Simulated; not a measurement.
**Na2S (Fm-3m): how far a G0W0 gap depends on its settings**

How well converged is a G0W0 gap of the known phase of Na2S (Fm-3m) with 3 atoms a cell?

Code: an electronic-structure code. G0W0, plane waves. The values are computed, spin-unpolarised, and not measurements.

4 further runs of the same task are left out: 4 that didn't finish.

## (1) The system as given

The cell was relaxed beforehand with r2SCAN.

The symmetry is Fm-3m (No. 225, cubic); conventional cell a = 6.511 Å, 23.00 Å³ an atom. Near Na stand 4 S at 2.82 Å; near S stand 8 Na at 2.82 Å.

Structure file:

```cif
data_structure
_symmetry_space_group_name_H-M 'Fm-3m'
_symmetry_Int_Tables_number 225
_cell_length_a 6.5109
_cell_length_b 6.5109
_cell_length_c 6.5109
_cell_angle_alpha 90.000
_cell_angle_beta 90.000
_cell_angle_gamma 90.000
_cell_volume 276.00
loop_
_atom_site_label
_atom_site_type_symbol
_atom_site_symmetry_multiplicity
_atom_site_Wyckoff_symbol
_atom_site_fract_x
_atom_site_fract_y
_atom_site_fract_z
_atom_site_occupancy
Na1 Na 8 c 0.25000 0.75000 0.75000 1
S1 S 4 a 0.00000 0.00000 0.00000 1
```

## (2) From PBE, 60 empty bands, 80 eV, plasmon_pole_fit_frequency 5

File input.yaml:

```yaml
crystal:
  lattice:
    - [0.0, 3.2554286299, 3.2554286299]
    - [3.2554286299, 0.0, 3.2554286299]
    - [3.2554286299, 3.2554286299, 0.0]
  atoms:
    - { symbol: Na, position: [0.25, 0.25, 0.25] }
    - { symbol: Na, position: [0.75, 0.75, 0.75] }
    - { symbol: S, position: [0.0, 0.0, 0.0] }
kpoints:
  mp_grid: { grid: [2, 2, 2] }
hamiltonian:
  xc: pbe
scf:
  occupations: { method: fixed }
gw:
  n_empty_bands: 60
  ecut_chi: 80
  qp_bands: [v1, c1]
  qp_kpoints: band_edges
  screening: { model: godby_needs }
  plasmon_pole_fit_frequency: 5
```

Launch:

```bash
dft run input.yaml --threads 4 --pin off --max-ram 3686MiB --backend cpu --events-out ev --progress --plain --runs-dir out
```

The log of the run:

```text
Warning: RAYON_NUM_THREADS=4 ignored (pool sized by the plan → 4); use --threads N
Engine: dft, aarch64-unknown-linux-gnu
Pseudopotentials: kind: paw
Pseudopotential: Na, paw, valence charge 9, recommended cutoff 420 eV (normal), Na.paw
Pseudopotential: S, paw, valence charge 6, recommended cutoff 420 eV (normal), S.paw
Functional definition: PBE
  parameter kappa = 0.804
  parameter beta = 0.06672455060314922
  exchange = pbe_x(kappa = kappa, mu = beta*pi^2/3)
  correlation = pbe_c(beta = beta)
Crystal: 3 atoms, lattice volume = 69.001 Å³
Basis set: ecut = 420 eV, 1363 PW (Γ)
Bands: 16, of which v1, the nominal top of the filled ones, is band 12 counted from 1 (11 counted from 0)
Symmetry: 48 space group operations
Space group: Fm-3m (ITA 225), of the structure as read, at distance tolerance 4.1e-5 Å
k-points: 3 of 8
Non-local potential: Na, projectors of the file, l = 0: 3, l = 1: 2, l = 2: 1
Non-local potential: S, projectors of the file, l = 0: 2, l = 1: 2, l = 2: 2
PAW form: soft (Blöchl's): semilocal exchange-correlation on the pseudo side does not see the compensation charge
PAW one-centre angular grid: Na, 110 points (default); XC on 64 Gauss nodes
PAW one-centre angular grid: S, 110 points (default); XC on 64 Gauss nodes
Initial density: superposition of atomic densities (neutral atoms: chi_scale 0, normalization atom), corrected by the library's trained network
Initial wavefunctions: pseudopotential atomic-orbital guess
Functional: x = pbe(κ = 0.804, μ = 0.2195149727645171), c = pbe(β = 0.06672455060314922)
SCF iter   1: F=—  HF=-3877.827834 eV  |F-HF|=—  |Δ(HF+E_count)|=         —  Δρ=3.96e-3  dr2=2.74e-2  ethr=1.77e-3  ⟨swp⟩=4.0  Hψ=199  notcnv=0  defer=4
preconditioner: auto → none  [insulator: Δε(μ)=2.517 eV  Ē_g=9.601 eV  n_scr=14 (ndim 8)  ℏωp=12.6 eV  f_vac=0.119  ε∞_Penn≈2.7]
SCF iter   2: F=—  HF=-3877.820439 eV  |F-HF|=—  |Δ(HF+E_count)|=   7.39e-3  Δρ=1.71e-3  dr2=1.97e-3  ethr=1.14e-4  ⟨swp⟩=2.3  Hψ=95  notcnv=0  defer=4
SCF iter   3: F=—  HF=-3877.820235 eV  |F-HF|=—  |Δ(HF+E_count)|=   2.05e-4  Δρ=6.24e-4  dr2=2.93e-4  ethr=8.19e-6  ⟨swp⟩=2.0  Hψ=67  notcnv=0  defer=4
SCF iter   4: F=—  HF=-3877.820422 eV  |F-HF|=—  |Δ(HF+E_count)|=   1.88e-4  Δρ=6.22e-5  dr2=4.00e-6  ethr=1.22e-6  ⟨swp⟩=2.0  Hψ=67  notcnv=0  defer=4
SCF iter   5: F=—  HF=-3877.820425 eV  |F-HF|=—  |Δ(HF+E_count)|=   2.87e-6  Δρ=1.65e-5  dr2=1.98e-7  ethr=1.67e-8  ⟨swp⟩=3.0  Hψ=79  notcnv=0
SCF iter   6: F=-3877.820426 eV  HF=-3877.820426 eV  |F-HF|=1.44e-8  |Δ(HF+E_count)|=   4.37e-7  Δρ=5.30e-6  dr2=2.60e-8  ethr=4.17e-10  ⟨swp⟩=4.7  Hψ=166  notcnv=0
SCF 1 converged in 6 iterations: F = -3877.820426 eV  dr2 = 2.60e-8
NSCF: frozen V_eff on 3 k-points
G₀W₀ screening: q 1/3
G₀W₀ screening: q 2/3
G₀W₀ screening: q 3/3
G₀W₀ self-energy: k 1/3
G₀W₀ self-energy: k 2/3
G₀W₀ self-energy: k 3/3
NSCF: frozen V_eff on 1 k-points
NSCF: frozen V_eff on 1 k-points
SCF converged after 6 iterations
Free energy (F): -3877.820426 eV
Harris-Foulkes:  -3877.820426 eV  (|F-HF|=1.44e-8)
Internal energy: -3877.820426 eV  (E = F + TS)
E sigma→0 (E₀):  -3877.820426 eV
Fermi energy:    2.313781 eV
--- Per-component energies (eV) ---
  E_band       = -439.472002
  E_kinetic    = 351.150540
  E_local      = -2811.934232  (includes V_loc(G=0)·N_el)
  E_nonlocal   = 258.518442
  E_hartree    = 1018.625755
  E_xc         = -177.009471
  E_vxc        = -190.128822  (∫ρ·V_xc dr)
  E_paw        = -1126.541681  (= ΣΔE_a)
  E_vpaw       = -84.332544  (= ΣTr[D̂ρ^β])
  E_aug_tail   = -0.000042  (compensation charges beyond the density's cutoff)
  E_ewald      = -1390.629736
  E_smearing   = -0.000000  (= −TS)
  E_closure    = 0.000000  (closes the sum)
  Σ components = -3877.820426   (vs F -3877.820426, Δ=0.00e0)
--- Band table (eV) ---
  k-point 0: bands = ["-48.2118", "-48.1994", "-20.1566", "-20.1566", "-20.1566", "-20.1011", "-20.1011", "-20.1011", "-7.8072", "2.3138", "2.3138", "2.3138", "4.7614", "9.9597", "9.9597", "9.9597"]
  k-point 1: bands = ["-48.2056", "-48.2055", "-20.1379", "-20.1325", "-20.1306", "-20.1306", "-20.1289", "-20.1289", "-7.5466", "0.6015", "2.1761", "2.1761", "7.0370", "8.8038", "9.3605", "9.3605"]
  k-point 2: bands = ["-48.2076", "-48.2035", "-20.1835", "-20.1681", "-20.1681", "-20.0936", "-20.0936", "-20.0869", "-7.4651", "0.7807", "1.8340", "1.8340", "6.0726", "8.2164", "10.8329", "12.0883"]
--- G₀W₀: ω_p = 5.0000 eV, 8 q-points, 60 empty bands' worth ---
  eigenvalues of the whole cell's RPA ε∞ on this k-mesh (on a slab, of 1 + 4πα/V) = 5.7826, 5.7826, 5.7826; static W/v taken at q = 0 is 0.172932
  GN-PPA: 24994/99793 pairs with Re ω̃² < 0 across q-mesh
  gw.qp_kpoints: band_edges: 3 of 3 stored k-points solved, in 1 pass; an edge of the gap read off the rows below is read off those points alone
    ik  band        ε_KS         Σx   Σc(E_QP)       V_xc       Z   E_QP_lin       E_QP  E_QP is
     0    12      2.3138   -17.7154     2.9857   -13.9834  0.7252     1.5574     1.5676  root
     0    13      4.7614    -4.4670    -3.4421    -8.3407  0.7633     5.1963     5.1930  root
     1    12      2.1761   -17.6827     2.9969   -13.9203  0.7246     1.3991     1.4105  root
     1    13      7.0370    -4.5234    -3.6843    -8.8349  0.7760     7.6810     7.6642  root
     2    12      1.8340   -17.3093     3.0048   -13.4805  0.7257     0.9917     1.0100  root
     2    13      6.0726    -2.9293    -3.3161    -6.4433  0.7662     6.2712     6.2705  root
```

Run time: 1.3 s. Hardware: 4 threads of an Arm CPU, shared host; peak memory 0.31 GiB.

On its 2×2×2 mesh the gap goes from 2.45 eV (PBE) to 3.63 eV, a shift of +1.18 eV, with 60 empty bands and a screening cutoff of 80 eV. The renormalisation factors Z of the two edge bands lie between 0.72 and 0.78.

## (3) From PBE, 60 empty bands, 80 eV

Edit input.yaml of step 2 so:

```diff
@@ -21,2 +21 @@
   screening: { model: godby_needs }
-  plasmon_pole_fit_frequency: 5
```

Launch:

```bash
dft run input.yaml --threads 4 --pin off --max-ram 3686MiB --backend cpu --events-out ev --progress --plain --runs-dir out
```

The log of the run:

```text
Warning: RAYON_NUM_THREADS=4 ignored (pool sized by the plan → 4); use --threads N
Engine: dft, aarch64-unknown-linux-gnu
Pseudopotentials: kind: paw
Pseudopotential: Na, paw, valence charge 9, recommended cutoff 420 eV (normal), Na.paw
Pseudopotential: S, paw, valence charge 6, recommended cutoff 420 eV (normal), S.paw
Functional definition: PBE
  parameter kappa = 0.804
  parameter beta = 0.06672455060314922
  exchange = pbe_x(kappa = kappa, mu = beta*pi^2/3)
  correlation = pbe_c(beta = beta)
Crystal: 3 atoms, lattice volume = 69.001 Å³
Basis set: ecut = 420 eV, 1363 PW (Γ)
Bands: 16, of which v1, the nominal top of the filled ones, is band 12 counted from 1 (11 counted from 0)
Symmetry: 48 space group operations
Space group: Fm-3m (ITA 225), of the structure as read, at distance tolerance 4.1e-5 Å
k-points: 3 of 8
Non-local potential: Na, projectors of the file, l = 0: 3, l = 1: 2, l = 2: 1
Non-local potential: S, projectors of the file, l = 0: 2, l = 1: 2, l = 2: 2
PAW form: soft (Blöchl's): semilocal exchange-correlation on the pseudo side does not see the compensation charge
PAW one-centre angular grid: Na, 110 points (default); XC on 64 Gauss nodes
PAW one-centre angular grid: S, 110 points (default); XC on 64 Gauss nodes
Initial density: superposition of atomic densities (neutral atoms: chi_scale 0, normalization atom), corrected by the library's trained network
Initial wavefunctions: pseudopotential atomic-orbital guess
Functional: x = pbe(κ = 0.804, μ = 0.2195149727645171), c = pbe(β = 0.06672455060314922)
SCF iter   1: F=—  HF=-3877.827834 eV  |F-HF|=—  |Δ(HF+E_count)|=         —  Δρ=3.96e-3  dr2=2.74e-2  ethr=1.77e-3  ⟨swp⟩=4.0  Hψ=199  notcnv=0  defer=4
preconditioner: auto → none  [insulator: Δε(μ)=2.517 eV  Ē_g=9.601 eV  n_scr=14 (ndim 8)  ℏωp=12.6 eV  f_vac=0.119  ε∞_Penn≈2.7]
SCF iter   2: F=—  HF=-3877.820439 eV  |F-HF|=—  |Δ(HF+E_count)|=   7.39e-3  Δρ=1.71e-3  dr2=1.97e-3  ethr=1.14e-4  ⟨swp⟩=2.3  Hψ=95  notcnv=0  defer=4
SCF iter   3: F=—  HF=-3877.820235 eV  |F-HF|=—  |Δ(HF+E_count)|=   2.05e-4  Δρ=6.24e-4  dr2=2.93e-4  ethr=8.19e-6  ⟨swp⟩=2.0  Hψ=67  notcnv=0  defer=4
SCF iter   4: F=—  HF=-3877.820422 eV  |F-HF|=—  |Δ(HF+E_count)|=   1.88e-4  Δρ=6.22e-5  dr2=4.00e-6  ethr=1.22e-6  ⟨swp⟩=2.0  Hψ=67  notcnv=0  defer=4
SCF iter   5: F=—  HF=-3877.820425 eV  |F-HF|=—  |Δ(HF+E_count)|=   2.87e-6  Δρ=1.65e-5  dr2=1.98e-7  ethr=1.67e-8  ⟨swp⟩=3.0  Hψ=79  notcnv=0
SCF iter   6: F=-3877.820426 eV  HF=-3877.820426 eV  |F-HF|=1.44e-8  |Δ(HF+E_count)|=   4.37e-7  Δρ=5.30e-6  dr2=2.60e-8  ethr=4.17e-10  ⟨swp⟩=4.7  Hψ=166  notcnv=0
SCF 1 converged in 6 iterations: F = -3877.820426 eV  dr2 = 2.60e-8
NSCF: frozen V_eff on 3 k-points
G₀W₀ screening: q 1/3
G₀W₀ screening: q 2/3
G₀W₀ screening: q 3/3
G₀W₀ self-energy: k 1/3
G₀W₀ self-energy: k 2/3
G₀W₀ self-energy: k 3/3
NSCF: frozen V_eff on 1 k-points
NSCF: frozen V_eff on 1 k-points
SCF converged after 6 iterations
Free energy (F): -3877.820426 eV
Harris-Foulkes:  -3877.820426 eV  (|F-HF|=1.44e-8)
Internal energy: -3877.820426 eV  (E = F + TS)
E sigma→0 (E₀):  -3877.820426 eV
Fermi energy:    2.313781 eV
--- Per-component energies (eV) ---
  E_band       = -439.472002
  E_kinetic    = 351.150540
  E_local      = -2811.934232  (includes V_loc(G=0)·N_el)
  E_nonlocal   = 258.518442
  E_hartree    = 1018.625755
  E_xc         = -177.009471
  E_vxc        = -190.128822  (∫ρ·V_xc dr)
  E_paw        = -1126.541681  (= ΣΔE_a)
  E_vpaw       = -84.332544  (= ΣTr[D̂ρ^β])
  E_aug_tail   = -0.000042  (compensation charges beyond the density's cutoff)
  E_ewald      = -1390.629736
  E_smearing   = -0.000000  (= −TS)
  E_closure    = 0.000000  (closes the sum)
  Σ components = -3877.820426   (vs F -3877.820426, Δ=0.00e0)
--- Band table (eV) ---
  k-point 0: bands = ["-48.2118", "-48.1994", "-20.1566", "-20.1566", "-20.1566", "-20.1011", "-20.1011", "-20.1011", "-7.8072", "2.3138", "2.3138", "2.3138", "4.7614", "9.9597", "9.9597", "9.9597"]
  k-point 1: bands = ["-48.2056", "-48.2055", "-20.1379", "-20.1325", "-20.1306", "-20.1306", "-20.1289", "-20.1289", "-7.5466", "0.6015", "2.1761", "2.1761", "7.0370", "8.8038", "9.3605", "9.3605"]
  k-point 2: bands = ["-48.2076", "-48.2035", "-20.1835", "-20.1681", "-20.1681", "-20.0936", "-20.0936", "-20.0869", "-7.4651", "0.7807", "1.8340", "1.8340", "6.0726", "8.2164", "10.8329", "12.0883"]
--- G₀W₀: ω_p = 21.8996 eV, 8 q-points, 60 empty bands' worth ---
  eigenvalues of the whole cell's RPA ε∞ on this k-mesh (on a slab, of 1 + 4πα/V) = 5.7826, 5.7826, 5.7826; static W/v taken at q = 0 is 0.172932
  GN-PPA: 25150/99793 pairs with Re ω̃² < 0 across q-mesh
  gw.qp_kpoints: band_edges: 3 of 3 stored k-points solved, in 1 pass; an edge of the gap read off the rows below is read off those points alone
    ik  band        ε_KS         Σx   Σc(E_QP)       V_xc       Z   E_QP_lin       E_QP  E_QP is
     0    12      2.3138   -17.7154     2.8453   -13.9834  0.7642     1.4187     1.4271  root
     0    13      4.7614    -4.4670    -3.5230    -8.3407  0.8046     5.1133     5.1121  root
     1    12      2.1761   -17.6827     2.8514   -13.9203  0.7652     1.2560     1.2650  root
     1    13      7.0370    -4.5234    -3.7373    -8.8349  0.8027     7.6149     7.6112  root
     2    12      1.8340   -17.3093     2.8443   -13.4805  0.7668     0.8397     0.8496  root
     2    13      6.0726    -2.9293    -3.4137    -6.4433  0.8101     6.1731     6.1729  root
```

It took 1.4 s on 4 threads of an Arm CPU, shared host; peak memory 0.31 GiB.

On its 2×2×2 mesh the gap goes from 2.45 eV (PBE) to 3.68 eV, a shift of +1.23 eV, with 60 empty bands and a screening cutoff of 80 eV. The renormalisation factors Z of the two edge bands lie between 0.76 and 0.81.

## (4) From PBE, 30 empty bands, 10 eV

Edit input.yaml of step 3 so:

```diff
@@ -16,6 +16,6 @@
 gw:
-  n_empty_bands: 60
-  ecut_chi: 80
+  n_empty_bands: 30
+  ecut_chi: 10
   qp_bands: [v1, c1]
   qp_kpoints: band_edges
-  screening: { model: godby_needs }
+  screening: { model: contour_deformation }
```

Launch:

```bash
dft run input.yaml --threads 4 --pin off --max-ram 3686MiB --backend cpu --events-out ev --progress --plain --runs-dir out
```

The log of the run:

```text
Warning: RAYON_NUM_THREADS=4 ignored (pool sized by the plan → 4); use --threads N
Engine: dft, aarch64-unknown-linux-gnu
Pseudopotentials: kind: paw
Pseudopotential: Na, paw, valence charge 9, recommended cutoff 420 eV (normal), Na.paw
Pseudopotential: S, paw, valence charge 6, recommended cutoff 420 eV (normal), S.paw
Functional definition: PBE
  parameter kappa = 0.804
  parameter beta = 0.06672455060314922
  exchange = pbe_x(kappa = kappa, mu = beta*pi^2/3)
  correlation = pbe_c(beta = beta)
Crystal: 3 atoms, lattice volume = 69.001 Å³
Basis set: ecut = 420 eV, 1363 PW (Γ)
Bands: 16, of which v1, the nominal top of the filled ones, is band 12 counted from 1 (11 counted from 0)
Symmetry: 48 space group operations
Space group: Fm-3m (ITA 225), of the structure as read, at distance tolerance 4.1e-5 Å
k-points: 3 of 8
Non-local potential: Na, projectors of the file, l = 0: 3, l = 1: 2, l = 2: 1
Non-local potential: S, projectors of the file, l = 0: 2, l = 1: 2, l = 2: 2
PAW form: soft (Blöchl's): semilocal exchange-correlation on the pseudo side does not see the compensation charge
PAW one-centre angular grid: Na, 110 points (default); XC on 64 Gauss nodes
PAW one-centre angular grid: S, 110 points (default); XC on 64 Gauss nodes
Initial density: superposition of atomic densities (neutral atoms: chi_scale 0, normalization atom), corrected by the library's trained network
Initial wavefunctions: pseudopotential atomic-orbital guess
Functional: x = pbe(κ = 0.804, μ = 0.2195149727645171), c = pbe(β = 0.06672455060314922)
SCF iter   1: F=—  HF=-3877.827834 eV  |F-HF|=—  |Δ(HF+E_count)|=         —  Δρ=3.96e-3  dr2=2.74e-2  ethr=1.77e-3  ⟨swp⟩=4.0  Hψ=199  notcnv=0  defer=4
preconditioner: auto → none  [insulator: Δε(μ)=2.517 eV  Ē_g=9.601 eV  n_scr=14 (ndim 8)  ℏωp=12.6 eV  f_vac=0.119  ε∞_Penn≈2.7]
SCF iter   2: F=—  HF=-3877.820439 eV  |F-HF|=—  |Δ(HF+E_count)|=   7.39e-3  Δρ=1.71e-3  dr2=1.97e-3  ethr=1.14e-4  ⟨swp⟩=2.3  Hψ=95  notcnv=0  defer=4
SCF iter   3: F=—  HF=-3877.820235 eV  |F-HF|=—  |Δ(HF+E_count)|=   2.05e-4  Δρ=6.24e-4  dr2=2.93e-4  ethr=8.19e-6  ⟨swp⟩=2.0  Hψ=67  notcnv=0  defer=4
SCF iter   4: F=—  HF=-3877.820422 eV  |F-HF|=—  |Δ(HF+E_count)|=   1.88e-4  Δρ=6.22e-5  dr2=4.00e-6  ethr=1.22e-6  ⟨swp⟩=2.0  Hψ=67  notcnv=0  defer=4
SCF iter   5: F=—  HF=-3877.820425 eV  |F-HF|=—  |Δ(HF+E_count)|=   2.87e-6  Δρ=1.65e-5  dr2=1.98e-7  ethr=1.67e-8  ⟨swp⟩=3.0  Hψ=79  notcnv=0
SCF iter   6: F=-3877.820426 eV  HF=-3877.820426 eV  |F-HF|=1.44e-8  |Δ(HF+E_count)|=   4.37e-7  Δρ=5.30e-6  dr2=2.60e-8  ethr=4.17e-10  ⟨swp⟩=4.7  Hψ=166  notcnv=0
SCF 1 converged in 6 iterations: F = -3877.820426 eV  dr2 = 2.60e-8
NSCF: frozen V_eff on 3 k-points
G₀W₀ screening: q 1/3
G₀W₀ screening: q 2/3
G₀W₀ screening: q 3/3
G₀W₀ self-energy: k 1/3
G₀W₀ self-energy: k 2/3
G₀W₀ self-energy: k 3/3
NSCF: frozen V_eff on 1 k-points
NSCF: frozen V_eff on 1 k-points
SCF converged after 6 iterations
Free energy (F): -3877.820426 eV
Harris-Foulkes:  -3877.820426 eV  (|F-HF|=1.44e-8)
Internal energy: -3877.820426 eV  (E = F + TS)
E sigma→0 (E₀):  -3877.820426 eV
Fermi energy:    2.313781 eV
--- Per-component energies (eV) ---
  E_band       = -439.472002
  E_kinetic    = 351.150540
  E_local      = -2811.934232  (includes V_loc(G=0)·N_el)
  E_nonlocal   = 258.518442
  E_hartree    = 1018.625755
  E_xc         = -177.009471
  E_vxc        = -190.128822  (∫ρ·V_xc dr)
  E_paw        = -1126.541681  (= ΣΔE_a)
  E_vpaw       = -84.332544  (= ΣTr[D̂ρ^β])
  E_aug_tail   = -0.000042  (compensation charges beyond the density's cutoff)
  E_ewald      = -1390.629736
  E_smearing   = -0.000000  (= −TS)
  E_closure    = 0.000000  (closes the sum)
  Σ components = -3877.820426   (vs F -3877.820426, Δ=0.00e0)
--- Band table (eV) ---
  k-point 0: bands = ["-48.2118", "-48.1994", "-20.1566", "-20.1566", "-20.1566", "-20.1011", "-20.1011", "-20.1011", "-7.8072", "2.3138", "2.3138", "2.3138", "4.7614", "9.9597", "9.9597", "9.9597"]
  k-point 1: bands = ["-48.2056", "-48.2055", "-20.1379", "-20.1325", "-20.1306", "-20.1306", "-20.1289", "-20.1289", "-7.5466", "0.6015", "2.1761", "2.1761", "7.0370", "8.8038", "9.3605", "9.3605"]
  k-point 2: bands = ["-48.2076", "-48.2035", "-20.1835", "-20.1681", "-20.1681", "-20.0936", "-20.0936", "-20.0869", "-7.4651", "0.7807", "1.8340", "1.8340", "6.0726", "8.2164", "10.8329", "12.0883"]
--- G₀W₀: contour deformation, 6 samples at zero and on the imaginary axis and 1 off it, 8 q-points, 30 empty bands' worth ---
  eigenvalues of the whole cell's RPA ε∞ on this k-mesh (on a slab, of 1 + 4πα/V) = 6.7436, 6.7436, 6.7436; static W/v taken at q = 0 is 0.148290
  bands read: the sum over 42 bands ends inside a degenerate multiplet in 2 slots, whose members it reads at an even weight; the widest, k=1: bands 42 to 43 (counted from 1) at 1/2 each
  gw.qp_kpoints: band_edges: 3 of 3 stored k-points solved, in 1 pass; an edge of the gap read off the rows below is read off those points alone
    ik  band        ε_KS         Σx   Σc(E_QP)       V_xc       Z   E_QP_lin       E_QP  E_QP is
     0    12      2.3138   -17.7154     3.1356   -13.9834  0.7627     1.7069     1.7174  root
     0    13      4.7614    -4.4670    -3.4721    -8.3407  0.7818     5.1672     5.1630  root
     1    12      2.1761   -17.6827     3.1488   -13.9203  0.7613     1.5511     1.5624  root
     1    13      7.0370    -4.5234    -3.6029    -8.8349  0.7796     7.7601     7.7455  root
     2    12      1.8340   -17.3093     3.1503   -13.4805  0.7583     1.1414     1.1556  root
     2    13      6.0726    -2.9293    -3.4045    -6.4433  0.7797     6.1824     6.1821  root
```

Wall time 1 s (4 threads of an Arm CPU, shared host); peak memory 0.29 GiB.

The run ends with 3.45 eV on its mesh, which is not to be quoted. The screening cutoff is far too low to describe local fields.

(Part 1 of 2 ends here.)
